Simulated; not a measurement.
# Sn2Pt: a line through an energy map

One line of a two-coordinate grid on Sn2Pt (Fm-3m, No. 225; 3 atoms in the cell): volume per atom is varied, at c/a of the conventional cell = 0.886.

The COD entry's cell or inner coordinates are ideal or old and differ from later refinements, so a difference from it is no clean test against experiment.

Program: an electronic-structure code. Level of theory: DFT PBEsol, scalar-relativistic, plane waves, PAW. These are calculated values, not measurements.

15 further runs of the same task are left out: 15 set aside as unsound or not needed.

### 1 The structure to begin with

It takes space group Fm-3m (No. 225, cubic). Conventional cell: a = 6.455 Å, b = 6.455 Å, c = 6.455 Å, α = 90.00°, β = 90.00°, γ = 90.00°. Sn (site symmetry -43m) has 4 Pt at 2.80 Å as nearest neighbours. Around Pt (site symmetry m-3m) lie 8 Sn at 2.80 Å.

As a file:

```
Sn Pt
1.0
     0.00000    3.22759    3.22759
     3.22759    0.00000    3.22759
     3.22759    3.22759    0.00000
Sn Pt
2 1
Direct
  0.25000 0.25000 0.25000
  0.75000 0.75000 0.75000
  0.00000 0.00000 0.00000
```

This cell was relaxed beforehand with the same method: volume 22.42 Å³/atom, gap on the mesh none (metal).

### 2 What is varied

The energy is mapped over volume and the cell's shape.

The axes are (1) volume per atom: 7 values from 20.62 to 24.21 Å³; (2) c/a of the conventional cell: 7 values from 0.834 to 1.200.

Nothing else is relaxed (symmetry fixes all fractional coordinates). Energies count from the relaxed crystal. Points are written as (first, second).

### 3 Grid point (20.62 Å³, 0.886)

File input.yaml:

```yaml
crystal:
  lattice:
    - [0.0, 3.2687256096, 2.8951102725]
    - [3.2687256096, 0.0, 2.8951102725]
    - [3.2687256096, 3.2687256096, 0.0]
  atoms:
    - { symbol: Sn, position: [0.25, 0.25, 0.25] }
    - { symbol: Sn, position: [0.75, 0.75, 0.75] }
    - { symbol: Pt, position: [0.0, 0.0, 0.0] }
basis:
  ecutwfc: 420
kpoints:
  mp_grid: { grid: [12, 12, 12] }
hamiltonian:
  xc: pbesol
  pseudopotentials: { kind: paw }
scf:
  occupations: { method: gaussian, width: 0.15 }
output:
  forces: true
  stress: true
  eigenvalues: true
```

Started as:

```
$ dft run input.yaml --threads 1 --pin off --max-ram 2048MiB --backend cpu --events-out ev --progress --plain --runs-dir out
```

Standard output (excerpt; [...] marks lines left out):

```text
Warning: RAYON_NUM_THREADS=1 ignored (pool sized by the plan → 1); use --threads N
[...]
Pseudopotentials: kind: paw
Pseudopotential: Sn, paw, valence charge 14, recommended cutoff 420 eV (normal), Sn.paw
Pseudopotential: Pt, paw, valence charge 18, recommended cutoff 420 eV (normal), Pt.paw
Functional definition: PBEsol
[...]
Crystal: 3 atoms, lattice volume = 61.866 Å³
Basis set: ecut = 420 eV, 1193 PW (Γ), exchange–correlation on 60×60×64 points (8 copies of the dense FFT grid, shifted against one another)
Bands: 28, of which v1, the nominal top of the filled ones, is band 23 counted from 1 (22 counted from 0)
Symmetry: 16 space group operations
Space group: I4/mmm (ITA 139), of the structure as read, at distance tolerance 4.0e-5 Å
k-points: 163 of 1728
[...]
SCF iter   1: F=—  HF=-24284.472148 eV  |F-HF|=—  |Δ(HF+E_count)|=         —  Δρ=3.95e-3  dr2=8.37e-3  ethr=1.77e-3  ⟨swp⟩=5.8  Hψ=19022  notcnv=0
[...]
SCF iter   7: F=-24284.468009 eV  HF=-24284.468009 eV  |F-HF|=3.88e-8  |Δ(HF+E_count)|=   9.82e-7  Δρ=8.00e-6  dr2=2.39e-8  ethr=2.17e-10  ⟨swp⟩=5.3  Hψ=21645  notcnv=0
[...]
SCF converged after 7 iterations
Free energy (F): -24284.468009 eV
[...]
E sigma→0 (E₀):  -24284.462706 eV
Entropy (-TS):   -0.010606 eV (-3.535 meV/atom)
Fermi energy:    15.898799 eV
[...]
--- Forces (eV/Å), atoms counted from 1 ---
  atom   1  Sn     0.00000000    -0.00000000    -0.00000000
  atom   2  Sn    -0.00000000    -0.00000000     0.00000000
  atom   3  Pt     0.00000000     0.00000000     0.00000000
[...]
--- Stress (GPa, compression-positive) ---
        7.739154      -0.000000       0.000000
       -0.000000       7.739154       0.000000
        0.000000       0.000000      17.541464
  P = ⅓ Tr σ = 11.0066 GPa (110.066 kbar)
--- Band table (eV; the first three rows and the last of 163) ---
[...]
```

Run time: 26 s. Hardware: 1 thread of Arm Neoverse N1, shared host; peak memory 0.48 GiB.

On the map this point reads 103 meV/atom.

### 4 Grid point (21.22 Å³, 0.886)

Changes to input.yaml since step 3:

```diff
@@ -2,5 +2,5 @@
   lattice:
-    - [0.0, 3.2687256096, 2.8951102725]
-    - [3.2687256096, 0.0, 2.8951102725]
-    - [3.2687256096, 3.2687256096, 0.0]
+    - [0.0, 3.3000207043, 2.9228283378]
+    - [3.3000207043, 0.0, 2.9228283378]
+    - [3.3000207043, 3.3000207043, 0.0]
   atoms:
@@ -22 +22,5 @@
   eigenvalues: true
+  write_density: true
+  write_potential: true
+  elf: true
+  volumetric_format: npy
```

Started as:

```
$ dft run input.yaml --threads 1 --pin off --max-ram 2048MiB --backend cpu --events-out ev --progress --plain --runs-dir out
```

Standard output (excerpt; [...] marks lines left out):

```text
Warning: RAYON_NUM_THREADS=1 ignored (pool sized by the plan → 1); use --threads N
[...]
[... 4 set-up lines as earlier in the session ...]
[...]
Crystal: 3 atoms, lattice volume = 63.660 Å³
Basis set: ecut = 420 eV, 1273 PW (Γ), exchange–correlation on 60×60×64 points (8 copies of the dense FFT grid, shifted against one another)
Bands: 28, of which v1, the nominal top of the filled ones, is band 23 counted from 1 (22 counted from 0)
[... 2 set-up lines as earlier in the session ...]
k-points: 163 of 1728
[...]
SCF iter   1: F=—  HF=-24284.570728 eV  |F-HF|=—  |Δ(HF+E_count)|=         —  Δρ=3.75e-3  dr2=8.11e-3  ethr=1.77e-3  ⟨swp⟩=5.8  Hψ=19026  notcnv=0
[...]
SCF iter   7: F=-24284.566880 eV  HF=-24284.566880 eV  |F-HF|=3.85e-8  |Δ(HF+E_count)|=   7.66e-7  Δρ=7.36e-6  dr2=2.31e-8  ethr=2.17e-10  ⟨swp⟩=9.0  Hψ=32513  notcnv=0
[...]
SCF converged after 7 iterations
Free energy (F): -24284.566880 eV
[...]
E sigma→0 (E₀):  -24284.561571 eV
Entropy (-TS):   -0.010618 eV (-3.539 meV/atom)
Fermi energy:    15.277136 eV
[...]
--- Forces (eV/Å), atoms counted from 1 ---
  atom   1  Sn    -0.00000000    -0.00000000     0.00000000
  atom   2  Sn    -0.00000000    -0.00000000     0.00000000
  atom   3  Pt    -0.00000000     0.00000000    -0.00000000
[...]
--- Stress (GPa, compression-positive) ---
        3.607750       0.000000       0.000000
        0.000000       3.607750       0.000000
        0.000000       0.000000      13.089294
  P = ⅓ Tr σ = 6.7683 GPa (67.683 kbar)
--- Band table (eV; the first three rows and the last of 163) ---
[... band rows left out ...]
[...]
```

Run time: 35 s. Hardware: 1 thread of Arm Neoverse N1, shared host; peak memory 0.47 GiB.

The maps below are laid out on this run's own conventional cell (a, b, c = 4.667, 4.667, 5.846 Å).

Density in a lattice plane of the grid's cell (edges 4.67 and 5.85 Å, at 0.000 of the third edge), which holds Sn and Pt.

Values in e/Å³, 12 rows by 10 columns:
```
 7.26  3.90  0.76  0.35  0.46  0.65  0.46  0.35  0.76  3.90
 0.94  0.61  0.36  0.52  2.37  5.54  2.37  0.52  0.36  0.61
 0.19  0.18  0.22  0.72  6.04 15.85  6.04  0.72  0.22  0.18
 0.06  0.07  0.12  0.42  2.38  5.54  2.38  0.42  0.12  0.07
 0.03  0.03  0.06  0.17  0.42  0.65  0.42  0.17  0.06  0.03
 0.02  0.02  0.04  0.11  0.21  0.27  0.21  0.11  0.04  0.02
 0.03  0.03  0.06  0.17  0.42  0.65  0.42  0.17  0.06  0.03
 0.06  0.07  0.12  0.42  2.38  5.54  2.38  0.42  0.12  0.07
 0.19  0.18  0.22  0.72  6.04 15.85  6.04  0.72  0.22  0.18
 0.94  0.61  0.36  0.52  2.37  5.54  2.37  0.52  0.36  0.61
 7.26  3.90  0.76  0.35  0.46  0.65  0.46  0.35  0.76  3.90
12.02  7.49  1.23  0.32  0.26  0.27  0.26  0.32  1.23  7.49
```
Columns run along the first of these edges and rows up along the second, over one cell in 10 and 12 even steps from the bottom left corner. Atoms in the plane (fractional): Sn at (0.50, 0.75), Sn at (0.50, 0.25), Pt at (0.00, 0.00).

ELF in the same plane.

Ten even steps from '0' (0.00) to '9' (0.68):
```
99974455544455544799
98754554444444554578
66545544321234455456
44455543100013455544
44455443000003445544
33344443100013444433
22223444321234443222
00012344444444432100
00001234444444321000
00000124555554210000
00001234444444321000
00012344444444432100
22223444321234443222
33344443100013444433
44455443000003445544
44455543100013455544
66545544321234455456
98754554444444554578
99974455544455544799
99975455655565545799
```
Columns run along the first of these edges and rows up along the second, over one cell in 20 and 20 even steps from the bottom left corner. Atoms in the plane (fractional): Sn at (0.50, 0.75), Sn at (0.50, 0.25), Pt at (0.00, 0.00).

Both are smooth fields of the valence electrons: close to the nuclei they are not physical.

Energy on the map's scale: 70 meV/atom.

### 5 Changed: mp_grid.grid [10, 10, 10], scf.algorithm direct_min, preconditioner local_kerker

Changes to input.yaml since step 4:

```diff
@@ -12,3 +12,3 @@
 kpoints:
-  mp_grid: { grid: [12, 12, 12] }
+  mp_grid: { grid: [10, 10, 10] }
 hamiltonian:
@@ -18,9 +18,7 @@
   occupations: { method: gaussian, width: 0.15 }
+  algorithm: direct_min
+  mixing: { preconditioner: local_kerker }
 output:
   forces: true
+  eigenvalues: true
   stress: true
-  eigenvalues: true
-  write_density: true
-  write_potential: true
-  elf: true
-  volumetric_format: npy
```

Started as:

```
$ dft run input.yaml --threads 1 --pin off --max-ram 2048MiB --backend cpu --events-out ev --progress --plain --runs-dir out
```

Standard output (excerpt; [...] marks lines left out):

```text
Warning: RAYON_NUM_THREADS=1 ignored (pool sized by the plan → 1); use --threads N
[...]
[... 4 set-up lines as earlier in the session ...]
[...]
Crystal: 3 atoms, lattice volume = 63.660 Å³
Basis set: ecut = 420 eV, 1273 PW (Γ), exchange–correlation on 60×60×64 points (8 copies of the dense FFT grid, shifted against one another)
Bands: 28, of which v1, the nominal top of the filled ones, is band 23 counted from 1 (22 counted from 0)
[... 2 set-up lines as earlier in the session ...]
k-points: 102 of 1000
[...]
SCF iter   1: F=—  HF=-24284.565591 eV  |F-HF|=—  |Δ(HF+E_count)|=         —  Δρ=3.74e-3  dr2=8.20e-3  ethr=1.77e-3  ⟨swp⟩=7.8  Hψ=12349  notcnv=0
[...]
SCF converged after 5 iterations
Stability not checked: this state was not tested for a lower state beside it, because a direct minimisation reached the state, and no test of it is asked (direct_minimisation; see scf.lower_state_search)
Free energy (F): -24284.562716 eV
[...]
E sigma→0 (E₀):  -24284.556520 eV
Entropy (-TS):   -0.012391 eV (-4.130 meV/atom)
Fermi energy:    15.258076 eV
[...]
--- Forces (eV/Å), atoms counted from 1 ---
  atom   1  Sn     0.00000000     0.00000000     0.00000000
  atom   2  Sn    -0.00000000     0.00000000     0.00000000
  atom   3  Pt    -0.00000000     0.00000000    -0.00000000
[...]
--- Stress (GPa, compression-positive) ---
        3.488944       0.000000       0.000000
        0.000000       3.488944       0.000000
        0.000000       0.000000      13.210348
  P = ⅓ Tr σ = 6.7294 GPa (67.294 kbar)
--- Band table (eV; the first three rows and the last of 102) ---
[... band rows left out ...]
[...]
```

Wall time 56 s (1 thread of Arm Neoverse N1, shared host); peak memory 0.67 GiB.

```
    run     ending  energy change  pressure (GPa)  gap (eV)  force (eV/Å)  cycles  time
 step 4  converged              0             6.8      0.00          0.00       7  35 s
variant  converged  +1.4 meV/atom             6.7      0.00          0.00       5  56 s
```

Changing the k-point mesh, solver and mixing moves the energy by +1.4 meV/atom. Sampling errors of the energy have no fixed sign. Of the settings changed, the mesh is the one that moves energies this far.

### 6 The run at (21.82 Å³, 0.886)

Changes to input.yaml since step 4:

```diff
@@ -2,5 +2,5 @@
   lattice:
-    - [0.0, 3.3000207043, 2.9228283378]
-    - [3.3000207043, 0.0, 2.9228283378]
-    - [3.3000207043, 3.3000207043, 0.0]
+    - [0.0, 3.3306823477, 2.9499853554]
+    - [3.3306823477, 0.0, 2.9499853554]
+    - [3.3306823477, 3.3306823477, 0.0]
   atoms:
@@ -22,5 +22 @@
   eigenvalues: true
-  write_density: true
-  write_potential: true
-  elf: true
-  volumetric_format: npy
```

Started as:

```
$ dft run input.yaml --threads 1 --pin off --max-ram 2048MiB --backend cpu --events-out ev --progress --plain --runs-dir out
```

Standard output (excerpt; [...] marks lines left out):

```text
[...]
SCF converged after 7 iterations
Free energy (F): -24284.621900 eV
[...]
E sigma→0 (E₀):  -24284.616600 eV
Entropy (-TS):   -0.010602 eV (-3.534 meV/atom)
Fermi energy:    14.691903 eV
[...]
--- Forces (eV/Å), atoms counted from 1 ---
  atom   1  Sn    -0.00000000     0.00000000     0.00000000
  atom   2  Sn    -0.00000000     0.00000000     0.00000000
  atom   3  Pt    -0.00000000     0.00000000     0.00000000
[...]
--- Stress (GPa, compression-positive) ---
        0.124001       0.000000       0.000000
        0.000000       0.124001       0.000000
        0.000000      -0.000000       9.271579
  P = ⅓ Tr σ = 3.1732 GPa (31.732 kbar)
--- Band table (eV; the first three rows and the last of 163) ---
  k-point 0: bands = ["-84.3262", "-38.5494", "-38.5494", "-38.4927", "-7.3506", "-7.1558", "-7.1558", "-7.1424", "-7.0513", "-6.9700", "-6.9327", "-6.9327", "-6.8575", "-6.7739", "2.6906", "9.1239", "9.4535", "9.4535", "10.8688", "11.1681", "11.9785", "16.0388", "16.5416", "16.5416", [...]
[...]
```

Wall time 28 s (1 thread of Arm Neoverse N1, shared host); peak memory 0.49 GiB.

That is 51 meV/atom from the zero.

### 7 The run at (22.42 Å³, 0.886)

Changes to input.yaml since step 6:

```diff
@@ -2,5 +2,5 @@
   lattice:
-    - [0.0, 3.3306823477, 2.9499853554]
-    - [3.3306823477, 0.0, 2.9499853554]
-    - [3.3306823477, 3.3306823477, 0.0]
+    - [0.0, 3.3608511431, 2.9767058575]
+    - [3.3608511431, 0.0, 2.9767058575]
+    - [3.3608511431, 3.3608511431, 0.0]
   atoms:
```

Started as:

```
$ dft run input.yaml --threads 1 --pin off --max-ram 2048MiB --backend cpu --events-out ev --progress --plain --runs-dir out
```

Standard output (excerpt; [...] marks lines left out):

```text
[...]
SCF converged after 7 iterations
Free energy (F): -24284.639840 eV
[...]
E sigma→0 (E₀):  -24284.634509 eV
Entropy (-TS):   -0.010662 eV (-3.554 meV/atom)
Fermi energy:    14.138271 eV
[...]
--- Forces (eV/Å), atoms counted from 1 ---
  atom   1  Sn     0.00000000     0.00000000     0.00000000
  atom   2  Sn     0.00000000     0.00000000     0.00000000
  atom   3  Pt    -0.00000000     0.00000000    -0.00000000
[...]
--- Stress (GPa, compression-positive) ---
       -2.821741       0.000000       0.000000
        0.000000      -2.821741       0.000000
        0.000000       0.000000       5.984110
  P = ⅓ Tr σ = 0.1135 GPa (1.135 kbar)
--- Band table (eV; the first three rows and the last of 163) ---
  k-point 0: bands = ["-84.7524", "-38.9699", "-38.9699", "-38.9134", "-7.8152", "-7.6340", "-7.6340", "-7.6203", "-7.5372", "-7.4626", "-7.4294", "-7.4294", "-7.3601", "-7.2827", "2.4026", "8.7744", "9.1030", "9.1030", "10.4742", "10.7636", "11.3335", "15.4699", "15.9939", "15.9939", [...]
[...]
```

It took 28 s on 1 thread of Arm Neoverse N1, shared host; peak memory 0.5 GiB.

Energy on the map's scale: 45 meV/atom.

### 8 The run at (23.01 Å³, 0.886)

Changes to input.yaml since step 7:

```diff
@@ -2,5 +2,5 @@
   lattice:
-    - [0.0, 3.3608511431, 2.9767058575]
-    - [3.3608511431, 0.0, 2.9767058575]
-    - [3.3608511431, 3.3608511431, 0.0]
+    - [0.0, 3.3904651441, 3.0029349782]
+    - [3.3904651441, 0.0, 3.0029349782]
+    - [3.3904651441, 3.3904651441, 0.0]
   atoms:
@@ -22 +22,5 @@
   eigenvalues: true
+  write_density: true
+  write_potential: true
+  elf: true
+  volumetric_format: npy
```

Started as:

```
$ dft run input.yaml --threads 1 --pin off --max-ram 2048MiB --backend cpu --events-out ev --progress --plain --runs-dir out
```

Standard output (excerpt; [...] marks lines left out):

```text
[...]
SCF converged after 7 iterations
Free energy (F): -24284.626197 eV
[...]
E sigma→0 (E₀):  -24284.620829 eV
Entropy (-TS):   -0.010737 eV (-3.579 meV/atom)
Fermi energy:    13.615733 eV
[...]
--- Forces (eV/Å), atoms counted from 1 ---
  atom   1  Sn     0.00000000    -0.00000000    -0.00000000
  atom   2  Sn    -0.00000000    -0.00000000     0.00000000
  atom   3  Pt    -0.00000000     0.00000000     0.00000000
[...]
--- Stress (GPa, compression-positive) ---
       -5.301143      -0.000000       0.000000
       -0.000000      -5.301143       0.000000
        0.000000       0.000000       3.157695
  P = ⅓ Tr σ = -2.4815 GPa (-24.815 kbar)
--- Band table (eV; the first three rows and the last of 163) ---
  k-point 0: bands = ["-85.1548", "-39.3674", "-39.3674", "-39.3112", "-8.2592", "-8.0903", "-8.0903", "-8.0765", "-8.0004", "-7.9320", "-7.9023", "-7.9023", "-7.8384", "-7.7667", "2.1296", "8.4438", "8.7712", "8.7712", "10.1010", "10.3807", "10.7219", "14.9314", "15.4758", "15.4758", [...]
[...]
```

Run time: 39 s. Hardware: 1 thread of Arm Neoverse N1, shared host; peak memory 0.49 GiB.

Axes a, b and c in the maps are those of this run's conventional cell (a, b, c = 4.795, 4.795, 6.006 Å).

Density in a lattice plane of the grid's cell (edges 4.79 and 6.01 Å, at 0.000 of the third edge), which holds Sn and Pt.

Ten even steps from ' ' (0.01 e/Å³) to '@' (15.78 e/Å³):
```
**++--..                          ..--++
--::..                              ..::
                  ..::..                
                ::++**++::              
              ..--##@@##--..            
                ::++**++::              
                  ..::..                
                                        
                                        
                                        
                                        
                                        
                  ..::..                
                ::++**++::              
              ..--##@@##--..            
                ::++**++::              
                  ..::..                
--::..                              ..::
**++--..                          ..--++
##**==::                          ::==**
```
Columns run along the first of these edges and rows up along the second, over one cell in 20 and 20 even steps from the bottom left corner. Atoms in the plane (fractional): Sn at (0.50, 0.75), Sn at (0.50, 0.25), Pt at (0.00, 0.00).

ELF in the same plane.

Ten even steps from ' ' (0.00) to '@' (0.68):
```
@@@@%%**====++++++======++++++====**%%@@
@@%%##++==++++==============++++==++##%%
****++==++++====--::::::--====++++==++**
======++++++==--..      ..--==++++++====
========++====--..      ..--====++======
--------========..      ..========------
......::--======--::::::--======--::....
      ..::--==================--::..    
        ..::--==============--::..      
          ..::--==++++++==--::..        
        ..::--==============--::..      
      ..::--==================--::..    
......::--======--::::::--======--::....
--------========..      ..========------
========++====--..      ..--====++======
======++++++==--..      ..--==++++++====
****++==++++====--::::::--====++++==++**
@@%%##++==++++==============++++==++##%%
@@@@%%**====++++++======++++++====**%%@@
@@@@@@##++==++++++++++++++++++==++##@@@@
```
Columns run along the first of these edges and rows up along the second, over one cell in 20 and 20 even steps from the bottom left corner. Atoms in the plane (fractional): Sn at (0.50, 0.75), Sn at (0.50, 0.25), Pt at (0.00, 0.00).

Both are smooth fields of the valence electrons: close to the nuclei they are not physical.

On the map this point reads 50 meV/atom.

### 9 The run at (23.61 Å³, 0.886)

Changes to input.yaml since step 8:

```diff
@@ -2,5 +2,5 @@
   lattice:
-    - [0.0, 3.3904651441, 3.0029349782]
-    - [3.3904651441, 0.0, 3.0029349782]
-    - [3.3904651441, 3.3904651441, 0.0]
+    - [0.0, 3.4195818122, 3.0287236111]
+    - [3.4195818122, 0.0, 3.0287236111]
+    - [3.4195818122, 3.4195818122, 0.0]
   atoms:
@@ -22,5 +22 @@
   eigenvalues: true
-  write_density: true
-  write_potential: true
-  elf: true
-  volumetric_format: npy
```

Started as:

```
$ dft run input.yaml --threads 1 --pin off --max-ram 2048MiB --backend cpu --events-out ev --progress --plain --runs-dir out
```

Standard output (excerpt; [...] marks lines left out):

```text
[...]
SCF converged after 7 iterations
Free energy (F): -24284.585748 eV
[...]
E sigma→0 (E₀):  -24284.580332 eV
Entropy (-TS):   -0.010833 eV (-3.611 meV/atom)
Fermi energy:    13.121762 eV
[...]
--- Forces (eV/Å), atoms counted from 1 ---
  atom   1  Sn     0.00000000     0.00000000    -0.00000000
  atom   2  Sn    -0.00000000    -0.00000000     0.00000000
  atom   3  Pt     0.00000000     0.00000000     0.00000000
[...]
--- Stress (GPa, compression-positive) ---
       -7.385689      -0.000000       0.000000
       -0.000000      -7.385689       0.000000
        0.000000       0.000000       0.719963
  P = ⅓ Tr σ = -4.6838 GPa (-46.838 kbar)
--- Band table (eV; the first three rows and the last of 163) ---
  k-point 0: bands = ["-85.5357", "-39.7441", "-39.7441", "-39.6883", "-8.6843", "-8.5266", "-8.5266", "-8.5129", "-8.4431", "-8.3803", "-8.3537", "-8.3537", "-8.2947", "-8.2281", "1.8701", "8.1303", "8.4561", "8.4561", "9.7469", "10.0173", "10.1406", "14.4204", "14.9843", "14.9843", [...]
[...]
```

Run time: 38 s. Hardware: 1 thread of Arm Neoverse N1, shared host; peak memory 0.51 GiB.

That is 63 meV/atom from the zero.

(Part 1 of 2 ends here.)
